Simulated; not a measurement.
# CdH2O2: one candidate structure, part 3 of 3

Aim: relax CdH2O2 from this start, structure reported for this formula (Cm, No. 8), and see where it ends.

DFT PBE, scalar-relativistic, plane waves, PAW. Earlier steps stand in the parts before.

## (4) Full relaxation

File input.yaml:

```yaml
crystal:
  lattice:
    - [3.1034249128, -5.6409552353, 0.0]
    - [3.1034249128, 5.6409552353, 0.0]
    - [-1.1897718408, 0.0, 3.0473058333]
  atoms:
    - { symbol: Cd, position: [0.0685107466, 0.7911546478, 0.9712186945] }
    - { symbol: Cd, position: [0.7911546478, 0.0685107466, 0.9712186945] }
    - { symbol: H, position: [0.3097988336, 0.6688321371, 0.4895723385] }
    - { symbol: H, position: [0.6688321371, 0.3097988336, 0.4895723385] }
    - { symbol: H, position: [0.5859724374, 0.5859724374, 0.3515365279] }
    - { symbol: H, position: [0.4036413595, 0.4036413595, 0.6047360912] }
    - { symbol: O, position: [0.845571622, 0.845571622, 0.4032231177] }
    - { symbol: O, position: [0.3485605008, 0.8419340379, 0.592230803] }
    - { symbol: O, position: [0.8419340379, 0.3485605008, 0.592230803] }
    - { symbol: O, position: [0.4100236773, 0.4100236773, 0.3114605913] }
basis:
  ecutwfc: 420
kpoints:
  mp_grid: { grid: [6, 6, 10] }
hamiltonian:
  xc: pbe
scf:
  occupations: { method: gaussian, width: 0.02 }
output:
  forces: true
  stress: true
  eigenvalues: true
relax:
  adjacent_minimum: "off"
  f_tol: 0.01
  max_steps: 80
  cell: { stress_tol: 0.05 }
```

Run with:

```sh
> dft run input.yaml --threads 1 --pin off --max-ram 2560MiB --backend cpu --events-out ev --progress --plain --runs-dir out
```

Log:

```text
Warning: RAYON_NUM_THREADS=1 ignored (pool sized by the plan → 1); use --threads N
Engine: dft, aarch64-unknown-linux-gnu
Pseudopotentials: kind: paw
Pseudopotential: Cd, paw, valence charge 20, recommended cutoff 420 eV (normal), Cd.paw
Pseudopotential: H, paw, valence charge 1, recommended cutoff 420 eV (normal), H.paw
Pseudopotential: O, paw, valence charge 6, recommended cutoff 420 eV (normal), O.paw
Functional definition: PBE
  parameter kappa = 0.804
  parameter beta = 0.06672455060314922
  exchange = pbe_x(kappa = kappa, mu = beta*pi^2/3)
  correlation = pbe_c(beta = beta)
Crystal: 10 atoms, lattice volume = 106.694 Å³
Basis set: ecut = 420 eV, 2075 PW (Γ), exchange–correlation on 90×90×48 points (8 copies of the dense FFT grid, shifted against one another)
Bands: 44, of which v1, the nominal top of the filled ones, is band 34 counted from 1 (33 counted from 0)
Symmetry: 2 space group operations
Space group: Cm (ITA 8), of the structure as read, at distance tolerance 4.7e-5 Å
k-points: 110 of 360 (time reversal used)
Non-local potential: Cd, projectors of the file, l = 0: 3, l = 1: 2, l = 2: 2, l = 3: 1
Non-local potential: H, projectors of the file, l = 0: 2, l = 1: 1
Non-local potential: O, projectors of the file, l = 0: 2, l = 1: 2, l = 2: 1
PAW form: soft (Blöchl's): semilocal exchange-correlation on the pseudo side does not see the compensation charge
PAW one-centre angular grid: Cd, 590 points (default); XC on 64 Gauss nodes
PAW one-centre angular grid: H, 110 points (default); XC on 64 Gauss nodes
PAW one-centre angular grid: O, 110 points (default); XC on 64 Gauss nodes
Initial density: superposition of atomic densities (neutral atoms: chi_scale 0, normalization atom), corrected by the library's trained network
Initial wavefunctions: pseudopotential atomic-orbital guess
Functional: x = pbe(κ = 0.804, μ = 0.2195149727645171), c = pbe(β = 0.06672455060314922)
SCF iter   1: F=—  HF=-18842.020066 eV  |F-HF|=—  |Δ(HF+E_count)|=         —  Δρ=1.88e-3  dr2=1.88e-3  ethr=1.77e-3  ⟨swp⟩=6.0  Hψ=18558  notcnv=0  defer=6
preconditioner: auto → Resta (q_TF=auto, 2.531 Å⁻¹)  ε∞=4.1  [insulator: Δε(μ)=0.957 eV  Ē_g=14.756 eV  σ=0.020 eV  W_gap=1.00  n_scr=30 (ndim 8)  ℏωp=25.9 eV  f_vac=0.131  D(μ)=0.00/eV (n_scr^D=0)  ε∞_Penn≈4.1]
SCF iter   2: F=—  HF=-18842.019879 eV  |F-HF|=—  |Δ(HF+E_count)|=   1.87e-4  Δρ=1.07e-3  dr2=6.56e-4  ethr=2.77e-6  ⟨swp⟩=3.0  Hψ=9834  notcnv=0  defer=425
SCF iter   3: F=—  HF=-18842.019543 eV  |F-HF|=—  |Δ(HF+E_count)|=   3.36e-4  Δρ=5.78e-4  dr2=2.93e-4  ethr=9.64e-7  ⟨swp⟩=2.0  Hψ=7924  notcnv=0  defer=425
SCF iter   4: F=—  HF=-18842.019501 eV  |F-HF|=—  |Δ(HF+E_count)|=   4.20e-5  Δρ=1.38e-4  dr2=1.65e-5  ethr=4.31e-7  ⟨swp⟩=2.0  Hψ=7148  notcnv=0  defer=425
SCF iter   5: F=—  HF=-18842.019524 eV  |F-HF|=—  |Δ(HF+E_count)|=   2.38e-5  Δρ=9.73e-5  dr2=9.18e-6  ethr=2.42e-8  ⟨swp⟩=2.4  Hψ=7027  notcnv=0  defer=425
SCF iter   6: F=—  HF=-18842.019524 eV  |F-HF|=—  |Δ(HF+E_count)|=   3.02e-7  Δρ=4.03e-5  dr2=1.79e-6  ethr=1.35e-8  ⟨swp⟩=2.7  Hψ=7032  notcnv=0  defer=425
SCF iter   7: F=—  HF=-18842.019524 eV  |F-HF|=—  |Δ(HF+E_count)|=   1.88e-7  Δρ=1.08e-5  dr2=1.60e-7  ethr=2.64e-9  ⟨swp⟩=2.1  Hψ=6940  notcnv=0  defer=425
SCF iter   8: F=-18842.019524 eV  HF=-18842.019524 eV  |F-HF|=3.70e-9  |Δ(HF+E_count)|=   7.16e-8  Δρ=5.99e-6  dr2=3.71e-8  ethr=1.47e-10  ⟨swp⟩=9.2  Hψ=20234  notcnv=0
SCF 1 converged in 8 iterations: F = -18842.019524 eV  dr2 = 3.71e-8
relax step   1: F+E_penalty+E_count = -18842.01952439 eV  Δ(F+E_penalty+E_count) = +0.000e0 eV  max|allowed force component| = 3.198e-2 eV/Å  Δτ_max = 0.0000 Å  P = +0.042 GPa  Ω = 106.694 Å³  (8 SCF iters, dr2 threshold 1.00e-7 eV, accepted)
Crystal: 10 atoms, lattice volume = 106.741 Å³
Basis set: ecut = 420 eV, 2079 PW (Γ), exchange–correlation on 90×90×48 points (8 copies of the dense FFT grid, shifted against one another)
Initial density: handed on by an earlier stage of this run
Initial wavefunctions: those handed on with the density
iter 1 solved again at ethr=2.47e-6 eV; its pass at ethr=3.10e-3 eV (dr2=1.68e-3 eV) is discarded
SCF iter   1: F=—  HF=-18842.020170 eV  |F-HF|=—  |Δ(HF+E_count)|=         —  Δρ=2.12e-3  dr2=1.71e-3  ethr=2.47e-6  ⟨swp⟩=2.8  Hψ=21045  notcnv=0
preconditioner: auto → Resta (q_TF=auto, 2.531 Å⁻¹)  ε∞=4.1  [insulator: Δε(μ)=0.964 eV  Ē_g=14.757 eV  σ=0.020 eV  W_gap=1.00  n_scr=30 (ndim 8)  ℏωp=25.9 eV  f_vac=0.131  D(μ)=0.00/eV (n_scr^D=0)  ε∞_Penn≈4.1]
SCF iter   2: F=—  HF=-18842.019902 eV  |F-HF|=—  |Δ(HF+E_count)|=   2.68e-4  Δρ=1.05e-3  dr2=3.65e-4  ethr=2.47e-6  ⟨swp⟩=2.5  Hψ=6644  notcnv=0
SCF iter   3: F=—  HF=-18842.019898 eV  |F-HF|=—  |Δ(HF+E_count)|=   3.51e-6  Δρ=1.50e-4  dr2=1.57e-5  ethr=5.37e-7  ⟨swp⟩=2.0  Hψ=6505  notcnv=0
SCF iter   4: F=—  HF=-18842.019926 eV  |F-HF|=—  |Δ(HF+E_count)|=   2.78e-5  Δρ=1.53e-4  dr2=2.24e-5  ethr=2.30e-8  ⟨swp⟩=2.7  Hψ=7547  notcnv=0
SCF iter   5: F=—  HF=-18842.019922 eV  |F-HF|=—  |Δ(HF+E_count)|=   3.74e-6  Δρ=2.11e-5  dr2=5.26e-7  ethr=2.30e-8  ⟨swp⟩=2.4  Hψ=7414  notcnv=0
SCF iter   6: F=—  HF=-18842.019923 eV  |F-HF|=—  |Δ(HF+E_count)|=   3.24e-7  Δρ=1.46e-5  dr2=1.83e-7  ethr=1.39e-10  ⟨swp⟩=6.2  Hψ=21007  notcnv=0
SCF iter   7: F=-18842.019923 eV  HF=-18842.019923 eV  |F-HF|=4.93e-9  |Δ(HF+E_count)|=   4.62e-9  Δρ=4.67e-6  dr2=1.77e-8  ethr=1.39e-10  ⟨swp⟩=5.0  Hψ=16105  notcnv=0
SCF 2 converged in 7 iterations: F = -18842.019923 eV  dr2 = 1.77e-8
relax step   2: F+E_penalty+E_count = -18842.01992253 eV  Δ(F+E_penalty+E_count) = -3.981e-4 eV  max|allowed force component| = 2.068e-2 eV/Å  Δτ_max = 0.0147 Å  P = +0.002 GPa  Ω = 106.741 Å³  energy of the carried Pulay correction = -1.824e-4 eV  (7 SCF iters, dr2 threshold 9.45e-8 eV, accepted)
Crystal: 10 atoms, lattice volume = 106.757 Å³
iter 1 solved again at ethr=5.53e-7 eV; its pass at ethr=3.10e-3 eV (dr2=3.76e-4 eV) is discarded
SCF iter   1: F=—  HF=-18842.020159 eV  |F-HF|=—  |Δ(HF+E_count)|=         —  Δρ=1.11e-3  dr2=3.63e-4  ethr=5.53e-7  ⟨swp⟩=3.0  Hψ=21106  notcnv=0
preconditioner: auto → Resta (q_TF=auto, 2.531 Å⁻¹)  ε∞=4.1  [insulator: Δε(μ)=0.965 eV  Ē_g=14.758 eV  σ=0.020 eV  W_gap=1.00  n_scr=30 (ndim 8)  ℏωp=25.9 eV  f_vac=0.132  D(μ)=0.00/eV (n_scr^D=0)  ε∞_Penn≈4.1]
SCF iter   2: F=—  HF=-18842.020128 eV  |F-HF|=—  |Δ(HF+E_count)|=   3.18e-5  Δρ=5.57e-4  dr2=8.87e-5  ethr=5.33e-7  ⟨swp⟩=2.0  Hψ=5830  notcnv=0
SCF iter   3: F=—  HF=-18842.020142 eV  |F-HF|=—  |Δ(HF+E_count)|=   1.48e-5  Δρ=5.86e-5  dr2=2.63e-6  ethr=1.30e-7  ⟨swp⟩=2.0  Hψ=6437  notcnv=0
SCF iter   4: F=—  HF=-18842.020141 eV  |F-HF|=—  |Δ(HF+E_count)|=   1.08e-6  Δρ=5.57e-5  dr2=3.01e-6  ethr=3.87e-9  ⟨swp⟩=2.6  Hψ=7597  notcnv=0
SCF iter   5: F=—  HF=-18842.020141 eV  |F-HF|=—  |Δ(HF+E_count)|=   4.71e-7  Δρ=1.26e-5  dr2=1.36e-7  ethr=3.87e-9  ⟨swp⟩=2.3  Hψ=7403  notcnv=0
SCF iter   6: F=-18842.020141 eV  HF=-18842.020141 eV  |F-HF|=3.77e-9  |Δ(HF+E_count)|=   4.21e-8  Δρ=4.41e-6  dr2=1.85e-8  ethr=7.38e-11  ⟨swp⟩=5.0  Hψ=15931  notcnv=0
SCF 3 converged in 6 iterations: F = -18842.020141 eV  dr2 = 1.85e-8
relax step   3: F+E_penalty+E_count = -18842.02014093 eV  Δ(F+E_penalty+E_count) = -2.184e-4 eV  max|allowed force component| = 1.543e-2 eV/Å  Δτ_max = 0.0091 Å  P = -0.008 GPa  Ω = 106.757 Å³  energy of the carried Pulay correction = -2.447e-4 eV  (6 SCF iters, dr2 threshold 5.02e-8 eV, accepted)
[... from here on, the SCF cycles and remarks between the steps are left out ...]
relax step   4: F+E_penalty+E_count = -18842.01674314 eV  Δ(F+E_penalty+E_count) = +3.398e-3 eV  max|allowed force component| = 2.736e-1 eV/Å  Δτ_max = 0.0202 Å  P = -0.295 GPa  Ω = 106.700 Å³  energy of the carried Pulay correction = -2.270e-5 eV  (8 SCF iters, dr2 threshold 1.80e-8 eV, rejected (line search))
relax step   5: F+E_penalty+E_count = -18842.02034114 eV  Δ(F+E_penalty+E_count) = -2.002e-4 eV  max|allowed force component| = 9.242e-3 eV/Å  Δτ_max = 0.0056 Å  P = +0.005 GPa  Ω = 106.774 Å³  energy of the carried Pulay correction = -3.117e-4 eV  (10 SCF iters, accepted)
relax step   6: F+E_penalty+E_count = -18842.02008290 eV  Δ(F+E_penalty+E_count) = +2.582e-4 eV  max|allowed force component| = 1.174e-2 eV/Å  Δτ_max = 0.0063 Å  P = -0.034 GPa  Ω = 106.855 Å³  energy of the carried Pulay correction = -6.247e-4 eV  (10 SCF iters, accepted)
relax step   7: F+E_penalty+E_count = -18842.02011790 eV  Δ(F+E_penalty+E_count) = -3.500e-5 eV  max|allowed force component| = 1.915e-3 eV/Å  Δτ_max = 0.0030 Å  P = -0.002 GPa  Ω = 106.850 Å³  energy of the carried Pulay correction = -6.067e-4 eV  (6 SCF iters, dr2 threshold 1.00e-8 eV, accepted)
relax step   8: F+E_penalty+E_count = -18842.02100063 eV  Δ(F+E_penalty+E_count) = -8.827e-4 eV  max|allowed force component| = 2.128e-3 eV/Å  Δτ_max = 0.0000 Å  P = +0.010 GPa  Ω = 106.850 Å³  stress off target by 6.12e-2 GPa  SCF on the basis re-selected at this cell (its energy is not comparable with the rows above)  (6 SCF iters)
relax step   9: F+E_penalty+E_count = -18842.02062826 eV  Δ(F+E_penalty+E_count) = +3.724e-4 eV  max|allowed force component| = 2.346e-2 eV/Å  Δτ_max = 0.0053 Å  P = -0.027 GPa  Ω = 106.949 Å³  energy of the carried Pulay correction = -3.955e-4 eV  (7 SCF iters, dr2 threshold 9.36e-9 eV, accepted)
relax step  10: F+E_penalty+E_count = -18842.02091789 eV  Δ(F+E_penalty+E_count) = -2.896e-4 eV  max|allowed force component| = 6.522e-3 eV/Å  Δτ_max = 0.0048 Å  P = +0.013 GPa  Ω = 106.889 Å³  energy of the carried Pulay correction = -1.661e-4 eV  (7 SCF iters, dr2 threshold 3.44e-8 eV, accepted)
iter 1 solved again at ethr=1.99e-7 eV; its pass at ethr=3.10e-3 eV (dr2=1.35e-4 eV) is discarded
SCF iter   1: F=—  HF=-18842.021103 eV  |F-HF|=—  |Δ(HF+E_count)|=         —  Δρ=4.87e-5  dr2=1.20e-7  ethr=1.99e-7  ⟨swp⟩=3.6  Hψ=31456  notcnv=0
preconditioner: auto → Resta (q_TF=auto, 2.530 Å⁻¹)  ε∞=4.1  [insulator: Δε(μ)=0.969 eV  Ē_g=14.756 eV  σ=0.020 eV  W_gap=1.00  n_scr=30 (ndim 8)  ℏωp=25.9 eV  f_vac=0.134  D(μ)=0.00/eV (n_scr^D=0)  ε∞_Penn≈4.1]
SCF iter   2: F=—  HF=-18842.021159 eV  |F-HF|=—  |Δ(HF+E_count)|=   5.60e-5  Δρ=2.47e-5  dr2=3.11e-8  ethr=1.77e-10  ⟨swp⟩=2.8  Hψ=8346  notcnv=0
SCF iter   3: F=—  HF=-18842.021172 eV  |F-HF|=—  |Δ(HF+E_count)|=   1.33e-5  Δρ=2.59e-6  dr2=3.49e-9  ethr=4.57e-11  ⟨swp⟩=2.0  Hψ=7700  notcnv=0
SCF iter   4: F=—  HF=-18842.021172 eV  |F-HF|=—  |Δ(HF+E_count)|=   3.89e-8  Δρ=5.43e-7  dr2=2.36e-10  ethr=5.14e-12  ⟨swp⟩=2.0  Hψ=7700  notcnv=0
SCF iter   5: F=-18842.021172 eV  HF=-18842.021172 eV  |F-HF|=2.22e-10  |Δ(HF+E_count)|=  7.68e-10  Δρ=2.96e-7  dr2=9.24e-11  ethr=1.00e-12  ⟨swp⟩=4.9  Hψ=14690  notcnv=0
SCF 11 converged in 5 iterations: F = -18842.021172 eV  dr2 = 9.24e-11
relax step  11: F+E_penalty+E_count = -18842.02117195 eV  Δ(F+E_penalty+E_count) = -2.541e-4 eV  max|allowed force component| = 6.590e-3 eV/Å  Δτ_max = 0.0000 Å  P = +0.014 GPa  Ω = 106.889 Å³  stress off target by 2.17e-2 GPa  SCF on the basis re-selected at this cell (its energy is not comparable with the rows above)  (5 SCF iters)
basis re-selected at this cell: Δ(F+E_penalty+E_count) = -2.541e-4 eV, ΔP = +0.001 GPa vs the last step (what re-selecting the basis moved, of the pressure what is left beyond the Pulay correction that the steps carried, after the strain that the cell walked since its last selection, with what the two solves' SCF thresholds leave and, on support functions, any second-order correction that the steps lacked; it is no measure of the basis error at this ecutwfc). This SCF's stress stands 2.17e-2 GPa from its target on what of the cell is left free (relax.cell.stress_tol is 5.00e-2 GPa) and its largest allowed force component is 6.59e-3 eV/Å (relax.f_tol is 1.00e-2 eV/Å): within both
SCF converged after 5 iterations
Free energy (F): -18842.021172 eV
Harris-Foulkes:  -18842.021172 eV  (|F-HF|=2.22e-10)
Internal energy: -18842.021172 eV  (E = F + TS)
E sigma→0 (E₀):  -18842.021172 eV
Fermi energy:    6.164824 eV
--- Per-component energies (eV) ---
  E_band       = -1103.587854
  E_kinetic    = 1763.088494
  E_local      = -9544.776867  (includes V_loc(G=0)·N_el)
  E_nonlocal   = 270.436726
  E_hartree    = 4251.213820
  E_xc         = -681.448841
  E_vxc        = -862.029096  (∫ρ·V_xc dr)
  E_paw        = -8805.410490  (= ΣΔE_a)
  E_vpaw       = -1232.739633  (= ΣTr[D̂ρ^β])
  E_aug_tail   = 0.005090  (compensation charges beyond the density's cutoff)
  E_ewald      = -6095.129103
  E_smearing   = -0.000000  (= −TS)
  E_closure    = -0.000000  (closes the sum)
  Σ components = -18842.021172   (vs F -18842.021172, Δ=0.00e0)
--- Forces (eV/Å), atoms counted from 1 ---
  atom   1  Cd    -0.00073639    -0.00089769    -0.00022243
  atom   2  Cd    -0.00073639     0.00089769    -0.00022243
  atom   3  H      0.00131154    -0.00047575    -0.00059065
  atom   4  H      0.00131154     0.00047575    -0.00059065
  atom   5  H     -0.00659008    -0.00000000    -0.00078906
  atom   6  H     -0.00032403     0.00000000    -0.00140823
  atom   7  O      0.00113197    -0.00000000     0.00086917
  atom   8  O     -0.00022766     0.00144503     0.00011604
  atom   9  O     -0.00022766    -0.00144503     0.00011604
  atom  10  O      0.00508424    -0.00000000     0.00271960
  max |Σ_I F_I| component: 2.91e-6 eV/Å
--- Stress (GPa, compression-positive) ---
        0.005296       0.000000       0.006677
        0.000000       0.016995      -0.000000
        0.006677      -0.000000       0.018932
  P = ⅓ Tr σ = 0.0137 GPa (0.137 kbar)
--- Band table (eV; the first three rows and the last of 110) ---
  k-point 0: bands = ["-94.6659", "-94.6654", "-55.8417", "-55.8399", "-55.7354", "-55.7303", "-55.7029", "-55.6997", "-14.1188", "-12.8316", "-12.6015", "-10.5931", "-1.7789", "-1.6470", "-1.3308", "-1.1995", "-1.1245", "-0.8775", "-0.7513", "-0.7320", "-0.6140", "-0.5542", "-0.5371", "0.4693", "0.6126", "1.4061", "1.6892", "3.5672", "4.1582", "4.2597", "4.4790", "4.6082", "4.8797", "5.5986", "6.6494", "11.2790", "11.3093", "11.4871", "13.3315", "13.3352", "14.3796", "15.7381", "17.6277", "17.7779"]
  k-point 1: bands = ["-94.6658", "-94.6654", "-55.8416", "-55.8398", "-55.7356", "-55.7306", "-55.7037", "-55.7003", "-14.0973", "-12.8137", "-12.5946", "-10.5800", "-1.8137", "-1.5803", "-1.3316", "-1.1523", "-1.0964", "-0.8484", "-0.8474", "-0.7699", "-0.6381", "-0.5760", "-0.4951", "0.5042", "0.6329", "1.4800", "1.6008", "3.5708", "3.8325", "4.1020", "4.3528", "4.7160", "4.8395", "5.4174", "7.1809", "11.4451", "11.4800", "11.8101", "13.2462", "13.3954", "14.4150", "15.8330", "17.4955", "17.5161"]
  k-point 2: bands = ["-94.6657", "-94.6653", "-55.8415", "-55.8397", "-55.7362", "-55.7315", "-55.7056", "-55.7019", "-14.0402", "-12.7670", "-12.5765", "-10.5441", "-1.9290", "-1.4306", "-1.3179", "-1.0637", "-1.0561", "-0.9451", "-0.8571", "-0.7732", "-0.6540", "-0.6240", "-0.4898", "0.5905", "0.6630", "1.3924", "1.7000", "3.1968", "3.5679", "3.7756", "4.1552", "4.6320", "4.9592", "5.1682", "8.2300", "11.5963", "11.8878", "12.6171", "13.0913", "13.6336", "14.5520", "16.0489", "16.2884", "17.0620"]
  k-point 109: bands = ["-94.6654", "-94.6650", "-55.8414", "-55.8391", "-55.7382", "-55.7346", "-55.7099", "-55.7055", "-13.8815", "-12.6812", "-12.4970", "-10.4366", "-2.3830", "-1.4391", "-1.3459", "-1.2124", "-0.9515", "-0.8777", "-0.8096", "-0.6843", "-0.5871", "-0.3768", "-0.3642", "0.6819", "0.8060", "1.1087", "2.0601", "2.4892", "2.9307", "3.5485", "3.9462", "4.0129", "4.9366", "5.3216", "10.9643", "11.1060", "11.5632", "12.9573", "13.6753", "14.2432", "14.6509", "15.6182", "16.1081", "16.1799"]
--- Relaxed structure (9 steps of the walk, 8 accepted, 2 SCFs on fresh bases) ---
  F+E_penalty+E_count = -18842.02117195 eV   max|allowed force component| = 6.590e-3 eV/Å   (the final SCF, on the basis selected at the relaxed cell)
  cell:  # Å, volume = 106.8894 Å³
    - [3.102479864757197, -5.637746128913153, 0.029978077259558866]
    - [3.102479864757197, 5.637746128913153, 0.029978077259558866]
    - [-1.1599735489604637, -4.726922052699623e-19, 3.0443483962483264]
  atoms:
    - { symbol: Cd, position: [0.06731473694842113, 0.7879406793112581, 0.9713289124537897] }
    - { symbol: Cd, position: [0.7879406793112581, 0.06731473694842113, 0.9713289124537897] }
    - { symbol: H, position: [0.3125194085554475, 0.6681744341970661, 0.4905833967828577] }
    - { symbol: H, position: [0.6681744341970661, 0.3125194085554475, 0.4905833967828577] }
    - { symbol: H, position: [0.588091206245919, 0.588091206245919, 0.35216978020472356] }
    - { symbol: H, position: [0.4020969835443641, 0.4020969835443641, 0.603634227088284] }
    - { symbol: O, position: [0.8471132169555413, 0.8471132169555413, 0.4038137817242067] }
    - { symbol: O, position: [0.3485671369830157, 0.8397846124113857, 0.5909882948624398] }
    - { symbol: O, position: [0.8397846124113857, 0.3485671369830157, 0.5909882948624398] }
    - { symbol: O, position: [0.41239758484758143, 0.41239758484758143, 0.31158100288461177] }
```

Wall time 13 min (1 thread of Arm Neoverse V1, shared host); peak memory 0.61 GiB.

Step by step:

```
step  energy from step 1 (eV/cell)  largest force component (eV/Å)  pressure (GPa)  volume (Å³)
   1                        0.0000                          0.0320            0.04       106.69
   2                       -0.0004                          0.0207            0.00       106.74
   3                       -0.0006                          0.0154           -0.01       106.76
   4                        0.0028                          0.2736           -0.29       106.70
   5                       -0.0008                          0.0092            0.00       106.77
   6                       -0.0006                          0.0117           -0.03       106.86
   7                       -0.0006                          0.0019            0.00       106.85
   8                       -0.0015                          0.0021            0.01       106.85
   9                       -0.0011                          0.0235           -0.03       106.95
  10                       -0.0014                          0.0065            0.01       106.89
  11                       -0.0016                          0.0066            0.01       106.89
```

Step 1 is the start. Steps 8, 11 each repeat the geometry before them on a plane-wave basis chosen anew, so the energy can jump there without any move. Step 4 was tried and not accepted.

Lengths and angles in the start's conventional setting:

|  | before | after | change |
| --- | --- | --- | --- |
| a (Å) | 6.207 | 6.205 | 0.0 % |
| b (Å) | 11.282 | 11.275 | -0.1 % |
| c (Å) | 3.271 | 3.258 | -0.4 % |
| β (°) | 111.33 | 110.30 | -0.9 % |
| volume (Å³/atom) | 10.67 | 10.69 | +0.2 % |
| shortest distance (Å) | 0.975 | 0.975 | +0.1 % |
| space group (0.01 Å) | Cm | Cm | same |

Forces and stress were held to the start's 2 operations: a distortion of lower symmetry was not tested.

## (5) Results

This closing draws on all 3 parts. Changes of volume or cell count from the first structure of part 1.

Formation energies count from the elements, computed with the same settings in runs not shown here.

```
                          quantity                                                                        value
               cell (conventional)  a = 6.205 Å, b = 11.275 Å, c = 3.258 Å, α = 90.00°, β = 110.30°, γ = 90.00°
                       space group                                                                   Cm (No. 8)
                            volume                                                                10.69 Å³/atom
                   gap on the mesh                                                                      0.97 eV
formation energy from the elements                                                               -0.975 eV/atom
```

What this shows: The space group stayed Cm, and from the first guess the volume went from 9.85 to 10.69 Å³/atom. With -0.98 eV/atom it lies under the elements, which doesn't yet make it stable against other compounds of them.

These are semilocal Kohn-Sham gaps, which aren't the measured quantity. Such gaps usually fall short of the measured ones.
